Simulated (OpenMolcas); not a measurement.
# Ti²⁺ among point charges: CASSCF and CASPT2 levels and susceptibility

Aim: the splitting of the states of Ti²⁺ in the field of 6 point charges, its lowest levels with spin-orbit coupling and its magnetic susceptibility.

Method: state-averaged CASSCF and CASPT2, spin-orbit coupling by RASSI with atomic mean-field integrals. Code: OpenMolcas 26.06.

### Step 1. The system

```
Species                           : Ti²⁺ (titanium, Z = 22, 20 electrons)
Basis                             : ANO-RCC-VDZP [5s4p2d1f], 34 functions
Scalar Hamiltonian                : DKH2, point nucleus
Inactive shells                   : 1s 2s 2p 3s 3p
Active space                      : 2 electrons in 5 orbitals (3d)
Some configurations of this space : 3d²
Orbitals                          : optimised for each spin and parity, averaged over all roots
```

Outer shells as boxes (Hund's rule):

3d2
```
3d [↑ ][↑ ][  ][  ][  ]
```

The ion sits among 6 point charges of -2.2 e arranged as an octahedron (Oh), 2.14 Å from the ion.

The work runs as a chain of OpenMolcas steps in one folder; each step below is one input file. Labels, J, g values, rates, χT and fits are worked out afterwards by a script from the matrices that RASSI stores. The input lists half of the charges; inversion (Group=XYZ) makes the rest.

### Step 2. One- and two-electron integrals

The input, a.inp:

```
&GATEWAY
Coord
1

Ti 0.0 0.0 0.0
Basis=ANO-RCC-VDZP
Group=XYZ
NoMove
AngMom=0.0 0.0 0.0
AMFI
XField
3 Angstrom 0
2.140000 0.000000 0.000000 -2.200000
0.000000 2.140000 0.000000 -2.200000
0.000000 0.000000 2.140000 -2.200000
&SEWARD
```

The program printed:

```text
Basis set label: TI.ANO-RCC...5S4P2D1F.

      Electronic valence basis set:
      ------------------
      Associated Effective Charge  22.000000 au
      Associated Actual Charge     22.000000 au
      Nuclear Model: Point charge

      Shell  nPrim  nBasis  Cartesian Spherical Contaminant
         s      21       5        X
         p      15       4        X
         d      10       2                 X
         f       6       1                 X
                  Relativistic Douglas-Kroll-Hess integrals:
                    - DKH order of Hamiltonian: 2
                    - DKH order of Properties : 0
                  Atomic mean-field integrals
```

### Step 3. Reference wave functions, triplets of even parity, 10 roots

The input, a.inp:

```
&RASSCF
FileOrb=start.orb
Symmetry=1
Spin=3
nActEl=2 0 0
Inactive=3 6
Ras2=5 0
CIRoot=10 10 1
SDav=10
CIMx=300
Iter=120 100
PrWF=0.3
OrbListing=Nothing
MaxOrb=0
>>> COPY $Project.JobIph JOB001
```

start.orb holds the contracted functions of the basis, ordered by shell, or the orbitals of the step before.

The program printed:

```text
Wave function specifications:
      -----------------------------

      Number of closed shell electrons          18
      Number of electrons in active shells       2
      Max number of holes in RAS1 space          0
      Max nr of electrons in RAS3 space          0
      Number of inactive orbitals                9
      Number of active orbitals                  5
      Number of secondary orbitals              20
      Spin quantum number                      1.0
      State symmetry                             1
Orbital specifications:
      -----------------------

      Symmetry species                           1   2
                                                ag  au
      Frozen orbitals                            0   0
      Inactive orbitals                          3   6
      Active orbitals                            5   0
      RAS1 orbitals                              0   0
      RAS2 orbitals                              5   0
      RAS3 orbitals                              0   0
      Secondary orbitals                         7  13
      Deleted orbitals                           0   0
      Number of basis functions                 15  19
      Number of CSFs                            10
      Number of root(s) required                10
      Iter CI   SX   CI       RASSCF       Energy    max ROT     max BLB   max BLB  Level Ln srch  Step   QN
          iter iter root      energy       change     param      element    value   shift minimum  type update
 Nr of preliminary CI iterations:   1
        1   1    5    0  -858.56701421    0.00E+00  -8.72E-02    4  10 2 -5.23E-02*  0.64   0.00    SX    NO
        2   1    5    0  -858.58016762   -1.32E-02*  3.01E-02    5  11 2  2.02E-02*  0.68   0.00    SX    NO
        3   1    5    0  -858.58210070   -1.93E-03*  1.50E-02    8  15 1  8.06E-03*  0.68   0.00    SX    NO
        4   1    4    0  -858.58252509   -4.24E-04* -6.93E-03    8  15 1  3.70E-03*  0.68   0.00    SX    NO
        5   1    4    0  -858.58262118   -9.61E-05*  6.21E-03    8  15 1  1.72E-03*  0.68   1.92    LS   YES
        6   1    4    0  -858.58264962   -2.84E-05*  4.96E-04    5  11 2 -5.63E-04*  0.68   1.02    QN   YES
        7   1    4    0  -858.58265027   -6.50E-07*  4.50E-04    4  10 2 -2.33E-04*  0.68   1.91    LS   YES
        8   1    4    0  -858.58265046   -1.91E-07* -1.50E-04    6  16 2  7.94E-05   0.68   1.00    QN   YES
        9   1    4    0  -858.58265049   -2.67E-08*  2.26E-05    6   9 2  4.30E-05   0.68   1.23    QN   YES
       10   1    3    0  -858.58265049   -2.49E-09  -3.67E-06    6   9 2  9.77E-06   0.68   1.16    QN   YES
      Convergence after 10 iterations
       11   1    3    0  -858.58265049   -1.13E-10  -3.67E-06    6  16 2 -1.41E-06   0.68   1.16    QN   YES
      Natural orbitals and occupation numbers for root  1
      sym 1:   0.059542   0.940458  -0.000000   0.940458   0.059542
      Natural orbitals and occupation numbers for root  2
      sym 1:   0.957749   0.957749   0.042251   0.042251  -0.000000
      Natural orbitals and occupation numbers for root  3
      sym 1:   0.957749   0.042251   0.042251   0.957749  -0.000000
::    RASSCF root number  1 Total energy:   -858.63237800
::    RASSCF root number  2 Total energy:   -858.63237800
::    RASSCF root number  3 Total energy:   -858.63237800
::    RASSCF root number  4 Total energy:   -858.59112462
::    RASSCF root number  5 Total energy:   -858.59112462
::    RASSCF root number  6 Total energy:   -858.59112462
::    RASSCF root number  7 Total energy:   -858.53939331
::    RASSCF root number  8 Total energy:   -858.53939331
::    RASSCF root number  9 Total energy:   -858.53939331
::    RASSCF root number 10 Total energy:   -858.53781717
```

### Step 4. Reference wave functions, singlets of even parity, 15 roots

The input, a.inp:

```
&RASSCF
FileOrb=start.orb
Symmetry=1
Spin=1
nActEl=2 0 0
Inactive=3 6
Ras2=5 0
CIRoot=15 15 1
SDav=15
CIMx=300
Iter=120 100
PrWF=0.3
OrbListing=Nothing
MaxOrb=0
>>> COPY $Project.JobIph JOB002
```

The program printed:

```text
Wave function specifications:
      -----------------------------

      Number of closed shell electrons          18
      Number of electrons in active shells       2
      Max number of holes in RAS1 space          0
      Max nr of electrons in RAS3 space          0
      Number of inactive orbitals                9
      Number of active orbitals                  5
      Number of secondary orbitals              20
      Spin quantum number                      0.0
      State symmetry                             1
Orbital specifications:
      -----------------------

      Symmetry species                           1   2
                                                ag  au
      Frozen orbitals                            0   0
      Inactive orbitals                          3   6
      Active orbitals                            5   0
      RAS1 orbitals                              0   0
      RAS2 orbitals                              5   0
      RAS3 orbitals                              0   0
      Secondary orbitals                         7  13
      Deleted orbitals                           0   0
      Number of basis functions                 15  19
      Number of CSFs                            15
      Number of root(s) required                15
      Iter CI   SX   CI       RASSCF       Energy    max ROT     max BLB   max BLB  Level Ln srch  Step   QN
          iter iter root      energy       change     param      element    value   shift minimum  type update
 Nr of preliminary CI iterations:   1
        1   1    4    0  -858.52690060    0.00E+00   1.51E-02    6  13 1 -8.14E-03*  0.67   0.00    SX    NO
        2   1    5    0  -858.52758620   -6.86E-04*  5.34E-03    4  12 2 -7.29E-03*  0.66   0.00    SX    NO
        3   1    5    0  -858.52772056   -1.34E-04*  2.53E-03    4  12 2 -2.83E-03*  0.66   0.00    SX    NO
        4   1    4    0  -858.52775236   -3.18E-05*  1.14E-03    4  12 2 -1.39E-03*  0.66   0.00    SX    NO
        5   1    4    0  -858.52776006   -7.70E-06*  1.11E-03    4  12 2 -6.62E-04*  0.66   1.98    LS   YES
        6   1    4    0  -858.52776255   -2.49E-06*  7.41E-05    4   9 2  6.51E-05   0.66   1.01    QN   YES
        7   1    4    0  -858.52776257   -2.30E-08* -6.96E-05    4   9 2  2.39E-05   0.66   1.79    QN   YES
        8   1    3    0  -858.52776258   -5.88E-09   1.62E-06    4   9 2 -4.21E-06   0.66   1.01    QN   YES
      Convergence after  8 iterations
        9   1    3    0  -858.52776258   -2.64E-11   1.62E-06    4   9 2 -1.57E-06   0.66   1.01    QN   YES
      Natural orbitals and occupation numbers for root  1
      sym 1:   1.250296   0.298380   0.001386   0.446455   0.003483
      Natural orbitals and occupation numbers for root  2
      sym 1:   1.136081   0.721514   0.015859   0.126374   0.000172
      Natural orbitals and occupation numbers for root  3
      sym 1:   0.040543   0.944621   0.000001   0.968823   0.046013
::    RASSCF root number  1 Total energy:   -858.58284050
::    RASSCF root number  2 Total energy:   -858.58284050
::    RASSCF root number  3 Total energy:   -858.58284050
::    RASSCF root number  4 Total energy:   -858.58133154
::    RASSCF root number  5 Total energy:   -858.58133154
::    RASSCF root number  6 Total energy:   -858.53304216
::    RASSCF root number  7 Total energy:   -858.52980226
::    RASSCF root number  8 Total energy:   -858.52980226
::    RASSCF root number  9 Total energy:   -858.52980226
::    RASSCF root number 10 Total energy:   -858.51777040
::    RASSCF root number 11 Total energy:   -858.51777040
::    RASSCF root number 12 Total energy:   -858.51777040
::    RASSCF root number 13 Total energy:   -858.47126386
::    RASSCF root number 14 Total energy:   -858.47126386
::    RASSCF root number 15 Total energy:   -858.38696629
```

### Step 5. State interaction with spin-orbit coupling

The input, a.inp:

```
&RASSI
NrOfJobIphs=2 10 15
1 2 3 4 5 6 7 8 9 10
1 2 3 4 5 6 7 8 9 10 11 12 13 14 15
IphNames
JOB001
JOB002
EJob
SpinOrbit
DIPRint=1.0
SOCoupling=1000.0
Subsets=2
Property=9
'ANGMOM' 1 'ANGMOM' 2 'ANGMOM' 3 'MLTPL  1' 1 'MLTPL  1' 2 'MLTPL  1' 3
'AMFI' 1 'AMFI' 2 'AMFI' 3
SOProperty=3
'ANGMOM' 1 'ANGMOM' 2 'ANGMOM' 3
```

The program printed:

```text
SPIN-FREE ENERGIES:
  (Shifted by EMIN (a.u.) =       -858.6323780021)

 SF State       Relative EMIN(au)   Rel lowest level(eV)    D:o, cm**(-1)      L_eff

     1             0.0000000000        0.0000000000              0.0000         2.9
     2             0.0000000000        0.0000000000              0.0000         2.9
     3             0.0000000000        0.0000000000              0.0000         2.9
     4             0.0412533871        1.1225618495           9054.0719         3.0
     5             0.0412533871        1.1225618495           9054.0719         3.0
     6             0.0412533871        1.1225618495           9054.0719         3.0
    11             0.0495375055        1.3479841955          10872.2258         2.8
    12             0.0495375055        1.3479841955          10872.2258         2.8
    13             0.0495375055        1.3479841955          10872.2258         2.8
    14             0.0510464650        1.3890450758          11203.4041         3.0
    15             0.0510464650        1.3890450758          11203.4041         3.0
     8             0.0929846967        2.5302424958          20407.7820         1.1
     9             0.0929846967        2.5302424958          20407.7820         1.1
     7             0.0929846967        2.5302424958          20407.7820         1.1
    10             0.0945608307        2.5731312879          20753.7035         3.0
    16             0.0993358426        2.7030659821          21801.6974         3.4
    17             0.1025757391        2.7912280565          22512.7725         3.4
    18             0.1025757391        2.7912280565          22512.7725         3.4
    19             0.1025757391        2.7912280565          22512.7725         3.4
    20             0.1146076049        3.1186318050          25153.4618         3.9
    21             0.1146076049        3.1186318050          25153.4618         3.9
    22             0.1146076049        3.1186318050          25153.4618         3.9
    23             0.1611141424        4.3841391584          35360.4670         3.2
    24             0.1611141424        4.3841391584          35360.4670         3.2
    25             0.2454117124        6.6779928949          53861.6451         1.6
     Dipole printing threshold changed to   1.00000000E+00
Eigenvalues of complex Hamiltonian:
   -----------------------------------
  (Shifted by EMIN (a.u.) =       -858.6323780021)

 SO State       Relative EMIN(au)   Rel lowest level(eV)    D:o, cm**(-1)     J-value

     1            -0.0003756957        0.0000000000              0.0000         2.1
     2            -0.0003756957        0.0000000000              0.0000         2.2
     3            -0.0003626697        0.0003544532              2.8589         2.1
     4            -0.0003626697        0.0003544532              2.8589         2.2
     5            -0.0003626697        0.0003544532              2.8589         2.2
     6             0.0003426500        0.0195471806            157.6586         2.2
     7             0.0003426500        0.0195471806            157.6586         3.1
     8             0.0003426500        0.0195471806            157.6586         3.1
     9             0.0006979031        0.0292141102            235.6277         3.1
    10             0.0410116845        1.1262079867           9083.4800         2.3
    11             0.0410730258        1.1278771695           9096.9429         2.4
    12             0.0410730258        1.1278771695           9096.9429         2.4
    13             0.0410730258        1.1278771695           9096.9429         2.5
    14             0.0413793700        1.1362132201           9164.1776         2.8
    15             0.0413793700        1.1362132201           9164.1776         2.8
    16             0.0413793700        1.1362132201           9164.1776         2.5
    17             0.0413887736        1.1364691048           9166.2415         2.9
    18             0.0413887736        1.1364691048           9166.2415         2.5
    19             0.0495874340        1.3595660178          10965.6395         2.2
    20             0.0495874340        1.3595660178          10965.6395         2.1
    21             0.0495874340        1.3595660178          10965.6395         2.2
    22             0.0510397943        1.3990867555          11284.3957         2.4
    23             0.0510397943        1.3990867555          11284.3957         2.4
    24             0.0924824554        2.5267990140          20380.0085         0.5
    25             0.0927549008        2.5342126319          20439.8033         0.9
    26             0.0927549008        2.5342126319          20439.8033         0.9
    27             0.0927549008        2.5342126319          20439.8033         1.1
    28             0.0932105874        2.5466124949          20539.8150         1.8
    29             0.0932105874        2.5466124949          20539.8150         1.1
    30             0.0932105874        2.5466124949          20539.8150         1.8
    31             0.0932233573        2.5469599812          20542.6176         2.0
    32             0.0932233573        2.5469599812          20542.6176         1.1
    33             0.0945387538        2.5827537456          20831.3138         2.5
    34             0.0945387538        2.5827537456          20831.3138         2.7
    35             0.0945387538        2.5827537456          20831.3138         2.5
    36             0.0993726615        2.7142910751          21892.2339         2.7
    37             0.1026233252        2.8027461392          22605.6721         2.7
    38             0.1026233252        2.8027461392          22605.6721         2.7
    39             0.1026233252        2.8027461392          22605.6721         2.7
    40             0.1146104704        3.1289329781          25236.5464         3.5
    41             0.1146104704        3.1289329781          25236.5464         3.7
Weights of the five most important spin-orbit-free states for each spin-orbit state.

 SO State  Total energy (au)           Spin-free states, spin, and weights
 -------------------------------------------------------------------------------------------------------
    1        -0.000376       3 1.0  0.5655    2 1.0  0.2850    1 1.0  0.1489    6 1.0  0.0002    5 1.0  0.0002
    2        -0.000376       1 1.0  0.5174    2 1.0  0.3813    3 1.0  0.1008    4 1.0  0.0002    5 1.0  0.0001
    3        -0.000363       2 1.0  0.4940    3 1.0  0.4897    1 1.0  0.0160    5 1.0  0.0001    4 1.0  0.0001
    4        -0.000363       1 1.0  0.4948    2 1.0  0.3131    3 1.0  0.1918    6 1.0  0.0001    5 1.0  0.0000
    5        -0.000363       1 1.0  0.4889    3 1.0  0.3182    2 1.0  0.1927    6 1.0  0.0001    4 1.0  0.0000
    6         0.000343       3 1.0  0.4923    2 1.0  0.4884    1 1.0  0.0191    5 1.0  0.0001    4 1.0  0.0001
    7         0.000343       3 1.0  0.4992    1 1.0  0.4889    2 1.0  0.0117    6 1.0  0.0001    4 1.0  0.0000
    8         0.000343       2 1.0  0.4998    1 1.0  0.4918    3 1.0  0.0082    6 1.0  0.0001    5 1.0  0.0000
    9         0.000698       1 1.0  0.3333    3 1.0  0.3333    2 1.0  0.3333   16 0.0  0.0000    9 1.0  0.0000
   10         0.041012       4 1.0  0.3333    5 1.0  0.3333    6 1.0  0.3333   12 0.0  0.0000   14 0.0  0.0000
   11         0.041073       6 1.0  0.4966    4 1.0  0.2527    5 1.0  0.2440   13 0.0  0.0031   11 0.0  0.0024
   12         0.041073       6 1.0  0.4966    5 1.0  0.2527    4 1.0  0.2440   13 0.0  0.0032   11 0.0  0.0024
```

These steps took 5.3 s in all on 1 thread, shared host.

States without spin-orbit coupling:

```
state  degeneracy  E (cm-1)  free-ion L (%)
  3T1           3         0          F (95)
  3T2           3      9054         F (100)
  1T2           3     10872          D (66)
   1E           2     11203          D (54)
  3T1           3     20408          P (95)
  3A2           1     20754         F (100)
  1A1           1     21802          G (78)
  1T2           3     22513          G (66)
  1T1           3     25153         G (100)
   1E           2     35360          G (54)
  1A1           1     53862          S (78)
```

With spin-orbit coupling:

```tsv
E (cm-1)	Degeneracy	Label	2S+1
0.0	2	E	3
2.9	3	T2	3
157.7	3	T1	3
235.6	1	A1	3
9083	1	A2	3
9097	3	T2	3
9164	3	T1	3
9166	2	E	3
10966	3	T2	1
11284	2	E	1
20380	1	A1	3
20440	3	T1	3
20540	3	T2	3
20543	2	E	3
20831	3	T2	3
21892	1	A1	1
22606	3	T2	1
25237	3	T1	1
35445	2	E	1
53946	1	A1	1
```

Powder χT (cm³ K/mol): 0.06 at 2 K, 0.09 at 5 K, 0.13 at 10 K, 0.19 at 20 K, 0.38 at 50 K, 0.66 at 100 K, 0.86 at 150 K, 0.99 at 200 K, 1.09 at 250 K, 1.15 at 300 K.

A ligand-field fit to the states below 45000 cm-1 gives 10Dq = 11584 cm-1, B = 792 cm-1 and C = 3106 cm-1 (C/B = 3.92), with a deviation of 529 cm-1.

Orbitals of the lowest block (energies include the constant potential of the surroundings):

```
shell     space  energy (hartree)  mean occupation  ⟨r²⟩ (bohr²)
   1s  inactive         -181.7645            2.000       0.00647
   2s  inactive          -19.0118            2.000         0.123
   2p  inactive          -15.1827            6.000         0.102
   3s  inactive           -0.2526            2.000          1.16
   3p  inactive            0.8516            6.000          1.38
   3d      RAS2                              2.000          2.96
```

(Part 1 of 2 ends here.)
